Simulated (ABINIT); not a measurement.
# CeSb (Fm-3m) in ABINIT: settings compared

Aim: see how the results for CeSb move with the level of theory and the settings. Levels: LDA, PBEsol. Tasks: single point.

All numbers are computed with ABINIT 10.8.3 (patched build); they aren't measurements. Logs are shortened: lines on timing, memory, paths and dates and some standing lists are left out, and cuts for length are marked. The log counts tension as positive stress, the text compression.

### Step 1. The crystal as given

The structure is cubic, space group Fm-3m (No. 225). Conventional cell: a = 6.399 Å, b = 6.399 Å, c = 6.399 Å, α = 90.00°, β = 90.00°, γ = 90.00°. Ce (site symmetry m-3m) is surrounded by 6 Sb at 3.20 Å. Around Sb (site symmetry m-3m) lie 6 Ce at 3.20 Å.

### Step 2. Single point, LDA, collinear spin, ferromagnetic start

run.abi reads:

```
# Pseudopotentials
pp_dirpath "./"
pseudos "Ce_sc.hgh, Sb.hgh"

# Structure
acell 8.5505879686 8.5505879686 8.5505879686
rprim
     0.0000000000     0.7071067812     0.7071067812
     0.7071067812     0.0000000000     0.7071067812
     0.7071067812     0.7071067812     0.0000000000
ntypat 2
znucl 58 51
natom 2
typat 1 2
xred
     0.0000000000     0.0000000000     0.0000000000
     0.5000000000     0.5000000000     0.5000000000

# Plane-wave basis
ecut 24.0

# k points
kptopt 1
ngkpt 5 5 5
nshiftk 1
shiftk 0.0 0.0 0.0

# Exchange and correlation
ixc 7

# Bands and occupations
nband 16
occopt 3
tsmear 0.00183747

# Spin
nsppol 2
spinat
     0.0000000000     0.0000000000     1.0000000000
     0.0000000000     0.0000000000     0.0000000000

# SCF cycle
nstep 100
tolvrs 1.0e-10

# Output
iomode 3
prtwf 0
prtden 0
prteig 0
prtebands 0
enunit 1
```

Potentials or basis: HGH LDA semicore.

Started as:

```sh
$ abinit run.abi > log 2>&1
```

run.abo:

```text
.Version 10.8.3 of ABINIT
 Symmetries : space group Fm -3 m (#225); Bravais cF (face-center cubic)
================================================================================
 Values of the parameters that define the memory need of the present run
     intxc =       0    ionmov =       0      iscf =       7    lmnmax =       6
     lnmax =       6     mgfft =      40  mpssoang =       4    mqgrid =    3001
     natom =       2  nloc_mem =       1    nspden =       2   nspinor =       1
    nsppol =       2      nsym =      48    n1xccc =       0    ntypat =       2
    occopt =       3   xclevel =       1
       mpw =        2511          nfft =       64000          nkpt =          10
================================================================================
================================================================================

--------------------------------------------------------------------------------
------------- Echo of variables that govern the present computation ------------
--------------------------------------------------------------------------------
 -outvars: echo values of preprocessed input variables --------
            acell      8.5505879686E+00  8.5505879686E+00  8.5505879686E+00 Bohr
              amu      1.40115000E+02  1.21753000E+02
             ecut      2.40000000E+01 Hartree
           enunit           1
              ixc           7
         kptrlatt        5    0    0      0    5    0      0    0    5
          kptrlen      4.27529398E+01
            natom           2
            nband          16
            ngfft          40      40      40
             nkpt          10
           nspden           2
           nsppol           2
            nstep         100
             nsym          48
           ntypat           2
           occopt           3
           prtden           0
        prtebands           0
           prteig           0
            prtwf           0
            rprim      0.0000000000E+00  7.0710678120E-01  7.0710678120E-01
                       7.0710678120E-01  0.0000000000E+00  7.0710678120E-01
                       7.0710678120E-01  7.0710678120E-01  0.0000000000E+00
          spgroup         225
           spinat      0.0000000000E+00  0.0000000000E+00  1.0000000000E+00
                       0.0000000000E+00  0.0000000000E+00  0.0000000000E+00
           tolvrs      1.00000000E-10
           tsmear      1.83747000E-03 Hartree
            typat      1  2
           xangst      0.0000000000E+00  0.0000000000E+00  0.0000000000E+00
                       3.1994999979E+00  3.1994999979E+00  3.1994999979E+00
            xcart      0.0000000000E+00  0.0000000000E+00  0.0000000000E+00
                       6.0461787358E+00  6.0461787358E+00  6.0461787358E+00
             xred      0.0000000000E+00  0.0000000000E+00  0.0000000000E+00
                       5.0000000000E-01  5.0000000000E-01  5.0000000000E-01
            znucl       58.00000   51.00000

================================================================================

 chkinp: Checking input parameters for consistency.

================================================================================
== DATASET  1 ==================================================================

--- !DatasetInfo
iteration_state: {dtset: 1, }
dimensions: {natom: 2, nkpt: 10, mband: 16, nsppol: 2, nspinor: 1, nspden: 2, mpw: 2511, }
cutoff_energies: {ecut:  24.0, pawecutdg:  -1.0, }
electrons: {nelect:   1.70000000E+01, charge:   0.00000000E+00, occopt:   3.00000000E+00, tsmear:   1.83747000E-03, }
meta: {optdriver: 0, ionmov: 0, optcell: 0, iscf: 7, paral_kgb: 0, }
...

 Exchange-correlation functional for the present dataset will be:
  LDA: Perdew-Wang 92 LSD fit to Ceperley-Alder data - ixc=7
  J.P.Perdew and Y.Wang, PRB 45, 13244 (1992)

 Real(R)+Recip(G) space primitive vectors, cartesian coordinates (Bohr,Bohr^-1):
 R(1)=  0.0000000  6.0461787  6.0461787  G(1)= -0.0826969  0.0826969  0.0826969
 R(2)=  6.0461787  0.0000000  6.0461787  G(2)=  0.0826969 -0.0826969  0.0826969
 R(3)=  6.0461787  6.0461787  0.0000000  G(3)=  0.0826969  0.0826969 -0.0826969
 Unit cell volume ucvol=  4.4205157E+02 bohr^3
 Angles (23,13,12)=  6.00000000E+01  6.00000000E+01  6.00000000E+01 degrees

 getcut: wavevector=  0.0000  0.0000  0.0000  ngfft=  40  40  40
         ecut(hartree)=     24.000   => boxcut(ratio)=   2.12126

--- Pseudopotential description ------------------------------------------------
- pspini: atom type   1  psp file is ./Ce_sc.hgh
    3    1    3    0      2001   0.00000      pspcod,pspxc,lmax,lloc,mmax,r2well

 pspatm : COMMENT -
  the projectors are not normalized,
  so that the KB energies are not consistent with
  definition in PRB44, 8503 (1991).
  However, this does not influence the results obtained hereafter.

- pspini: atom type   2  psp file is ./Sb.hgh
    3    1    2    0      2001   0.00000      pspcod,pspxc,lmax,lloc,mmax,r2well

 pspatm : COMMENT -
  the projectors are not normalized,
  so that the KB energies are not consistent with
  definition in PRB44, 8503 (1991).
  However, this does not influence the results obtained hereafter.

   1.59868987E+03                                ecore*ucvol(ha*bohr**3)
--------------------------------------------------------------------------------

================================================================================

--- !BeginCycle
iteration_state: {dtset: 1, }
solver: {iscf: 7, nstep: 100, nline: 4, wfoptalg: 0, }
tolerances: {tolvrs: 1.00E-10, }
...

     iter   Etot(hartree)      deltaE(h)  residm     vres2   difmagsph maxmagsph
 ETOT  1  -43.924210646796    -4.392E+01 4.124E-02 4.668E+03 4.045E-02 4.045E-02
 ETOT  2  -44.259932764519    -3.357E-01 7.865E-03 1.729E+02 1.214E-02 5.259E-02
 ETOT  3  -44.274786941123    -1.485E-02 7.972E-03 1.221E+01 2.219E-02 3.040E-02
 ETOT  4  -44.275773597930    -9.867E-04 3.159E-03 1.721E-01 1.090E-02 1.950E-02
 ETOT  5  -44.275804957709    -3.136E-05 1.583E-03 1.858E-02 8.375E-03 1.113E-02
 ETOT  6  -44.275814086099    -9.128E-06 1.298E-03 3.098E-03 6.974E-03 4.154E-03
 ETOT  7  -44.275815744762    -1.659E-06 1.445E-03 9.631E-05 3.915E-03 2.733E-04
 ETOT  8  -44.275815767574    -2.281E-08 8.188E-04 3.260E-05 2.614E-04 5.833E-05
 ETOT  9  -44.275815770422    -2.847E-09 7.051E-04 9.862E-06 5.285E-05 1.314E-05
 ETOT 10  -44.275815771301    -8.787E-10 3.135E-04 5.738E-08 1.593E-05 2.787E-06
 ETOT 11  -44.275815771313    -1.234E-11 2.645E-04 3.294E-09 2.490E-06 3.120E-07
 ETOT 12  -44.275815771314    -8.953E-13 1.159E-04 1.856E-10 1.991E-07 1.499E-07
 ETOT 13  -44.275815771313     4.334E-13 1.060E-04 1.749E-11 1.275E-07 2.244E-08

 At SCF step   13       vres2   =  1.75E-11 < tolvrs=  1.00E-10 =>converged.

 Cartesian components of stress tensor (hartree/bohr^3)
  sigma(1 1)=  3.48944400E-04  sigma(3 2)=  0.00000000E+00
  sigma(2 2)=  3.48944400E-04  sigma(3 1)=  0.00000000E+00
  sigma(3 3)=  3.48944400E-04  sigma(2 1)=  0.00000000E+00

--- !ResultsGS
iteration_state: {dtset: 1, }
comment   : Summary of ground state results
lattice_vectors:
- [  0.0000000,   6.0461787,   6.0461787, ]
- [  6.0461787,   0.0000000,   6.0461787, ]
- [  6.0461787,   6.0461787,   0.0000000, ]
lattice_lengths: [   8.55059,    8.55059,    8.55059, ]
lattice_angles: [ 60.000,  60.000,  60.000, ] # degrees, (23, 13, 12)
lattice_volume:   4.4205157E+02
convergence: {deltae:  4.334E-13, res2:  1.749E-11, residm:  1.060E-04, diffor: null, }
etotal    :  -4.42758158E+01
entropy   :   0.00000000E+00
fermie    :   1.40634304E-01
cartesian_stress_tensor: # hartree/bohr^3
- [  3.48944400E-04,   0.00000000E+00,   0.00000000E+00, ]
- [  0.00000000E+00,   3.48944400E-04,   0.00000000E+00, ]
- [  0.00000000E+00,   0.00000000E+00,   3.48944400E-04, ]
pressure_GPa:  -1.0266E+01
xred      :
- [  0.0000E+00,   0.0000E+00,   0.0000E+00, Ce]
- [  5.0000E-01,   5.0000E-01,   5.0000E-01, Sb]
cartesian_forces: # hartree/bohr
- [ -0.00000000E+00,  -0.00000000E+00,  -0.00000000E+00, ]
- [ -0.00000000E+00,  -0.00000000E+00,  -0.00000000E+00, ]
force_length_stats: {min:   0.00000000E+00, max:   0.00000000E+00, mean:   0.00000000E+00, }
...

 Integrated electronic and magnetization densities in atomic spheres:
 ------------------------------------------------------------------------------------------------------------
 Radius=ratsph(iatom), smearing ratsm=  0.0000. Diff(up-dn)=approximate z local magnetic moment.
    Atom    Radius    up_density   dn_density  Total(up+dn)  Diff(up-dn)
    1 Ce   2.00000     3.400455     3.400455      6.800911     0.000000
    2 Sb   2.00000     0.790176     0.790176      1.580352    -0.000000
 ------------------------------------------------------------------------------------------------------------
  Sum:                 4.190631     4.190631      8.381262     0.000000
 Total magnetization (from the atomic spheres):                0.000000
 Total magnetization (exact up - dn):                          0.000000

================================================================================

 ----iterations are completed or convergence reached----

 Mean square residual over all n,k,spin=   75.953E-08; max=  10.603E-05
 reduced coordinates (array xred) for    2 atoms
       0.000000000000      0.000000000000      0.000000000000
       0.500000000000      0.500000000000      0.500000000000
 rms dE/dt=  0.0000E+00; max dE/dt=  0.0000E+00; dE/dt below (all hartree)
    1       0.000000000000      0.000000000000      0.000000000000
    2       0.000000000000      0.000000000000      0.000000000000

 cartesian coordinates (angstrom) at end:
    1      0.00000000000000     0.00000000000000     0.00000000000000
    2      3.19949999788448     3.19949999788448     3.19949999788448

 cartesian forces (hartree/bohr) at end:
    1     -0.00000000000000    -0.00000000000000    -0.00000000000000
    2     -0.00000000000000    -0.00000000000000    -0.00000000000000
 frms,max,avg= 0.0000000E+00 0.0000000E+00   0.000E+00  0.000E+00  0.000E+00 h/b

 cartesian forces (eV/Angstrom) at end:
    1     -0.00000000000000    -0.00000000000000    -0.00000000000000
    2     -0.00000000000000    -0.00000000000000    -0.00000000000000
 frms,max,avg= 0.0000000E+00 0.0000000E+00   0.000E+00  0.000E+00  0.000E+00 e/A
 length scales=  8.550587968600  8.550587968600  8.550587968600 bohr
              =  4.524776289735  4.524776289735  4.524776289735 angstroms
 Fermi (or HOMO) energy (eV) =   3.82685   Average Vxc (eV)=  -9.44353
 Eigenvalues (   eV  ) for nkpt=  10  k points, SPIN UP:
 kpt#   1, nband= 16, wtk=  0.00800, kpt=  0.0000  0.0000  0.0000 (reduced coord)
 -35.39632  -17.03320  -17.03320  -17.03320   -6.35671    3.31178    3.31178    3.31178
   3.57370    3.57370    3.57370    3.82273    3.82273    6.58904    9.13947   14.89673
 prteigrs : prtvol=0 or 1, do not print more k-points.

 Eigenvalues (   eV  ) for nkpt=  10  k points, SPIN DOWN:
 kpt#   1, nband= 16, wtk=  0.00800, kpt=  0.0000  0.0000  0.0000 (reduced coord)
 -35.39632  -17.03320  -17.03320  -17.03320   -6.35671    3.31178    3.31178    3.31178
   3.57370    3.57370    3.57370    3.82273    3.82273    6.58904    9.13947   14.90050
 prteigrs : prtvol=0 or 1, do not print more k-points.

--- !EnergyTerms
iteration_state     : {dtset: 1, }
comment             : Components of total free energy in Hartree
kinetic             :  1.17007327410689E+01
hartree             :  5.96426274205639E+00
xc                  : -6.31570450149181E+00
Ewald energy        : -3.74455369363341E+01
psp_core            :  3.61652343637255E+00
local_psp           : -2.06871805208819E+01
non_local_psp       : -1.10849323801335E+00
internal            : -4.42753962772233E+01
'-kT*entropy'       : -4.19494090069473E-04
total_energy        : -4.42758157713134E+01
total_energy_eV     : -1.20480632430911E+03
band_energy         : -6.42096298065662E+00
...

 Cartesian components of stress tensor (hartree/bohr^3)
  sigma(1 1)=  3.48944400E-04  sigma(3 2)=  0.00000000E+00
  sigma(2 2)=  3.48944400E-04  sigma(3 1)=  0.00000000E+00
  sigma(3 3)=  3.48944400E-04  sigma(2 1)=  0.00000000E+00

-Cartesian components of stress tensor (GPa)         [Pressure= -1.0266E+01 GPa]
- sigma(1 1)=  1.02662987E+01  sigma(3 2)=  0.00000000E+00
- sigma(2 2)=  1.02662987E+01  sigma(3 1)=  0.00000000E+00
- sigma(3 3)=  1.02662987E+01  sigma(2 1)=  0.00000000E+00

== END DATASET(S) ==============================================================
================================================================================

 -outvars: echo values of variables after computation  --------
            acell      8.5505879686E+00  8.5505879686E+00  8.5505879686E+00 Bohr
           etotal     -4.4275815771E+01
            fcart     -0.0000000000E+00 -0.0000000000E+00 -0.0000000000E+00
                      -0.0000000000E+00 -0.0000000000E+00 -0.0000000000E+00
            rprim      0.0000000000E+00  7.0710678120E-01  7.0710678120E-01
                       7.0710678120E-01  0.0000000000E+00  7.0710678120E-01
                       7.0710678120E-01  7.0710678120E-01  0.0000000000E+00
           strten      3.4894439981E-04  3.4894439981E-04  3.4894439981E-04
                       0.0000000000E+00  0.0000000000E+00  0.0000000000E+00
           xangst      0.0000000000E+00  0.0000000000E+00  0.0000000000E+00
                       3.1994999979E+00  3.1994999979E+00  3.1994999979E+00
             xred      0.0000000000E+00  0.0000000000E+00  0.0000000000E+00
                       5.0000000000E-01  5.0000000000E-01  5.0000000000E-01
 Calculation completed.
```

Wall time 36 s (1 thread of Arm Neoverse V1, shared host); peak memory 0.09 GiB.

What came out:

| Quantity | Value |
| --- | --- |
| Free energy | -1204.8063 eV |
| Pressure | -10.3 GPa |
| Band gap on the k mesh | none (metal or under the smearing width) |
| Net moment | 0.00 μB per cell |
| Valence electrons inside the program's atomic spheres | Ce 6.80; Sb 1.58 |

Caveat: the magnetic or orbital state may not be the lowest; small starting moments can end in a higher magnetic state in this program; spin-orbit coupling is left out, which moves the levels of the heavy elements; HGH potentials are hard and often keep d shells in the core, so these values are rough; without U or exact exchange the f levels are misplaced, which can shift volumes. The state reached can hang on the start; a lower one may exist.

(Part 1 of 2 ends here.)
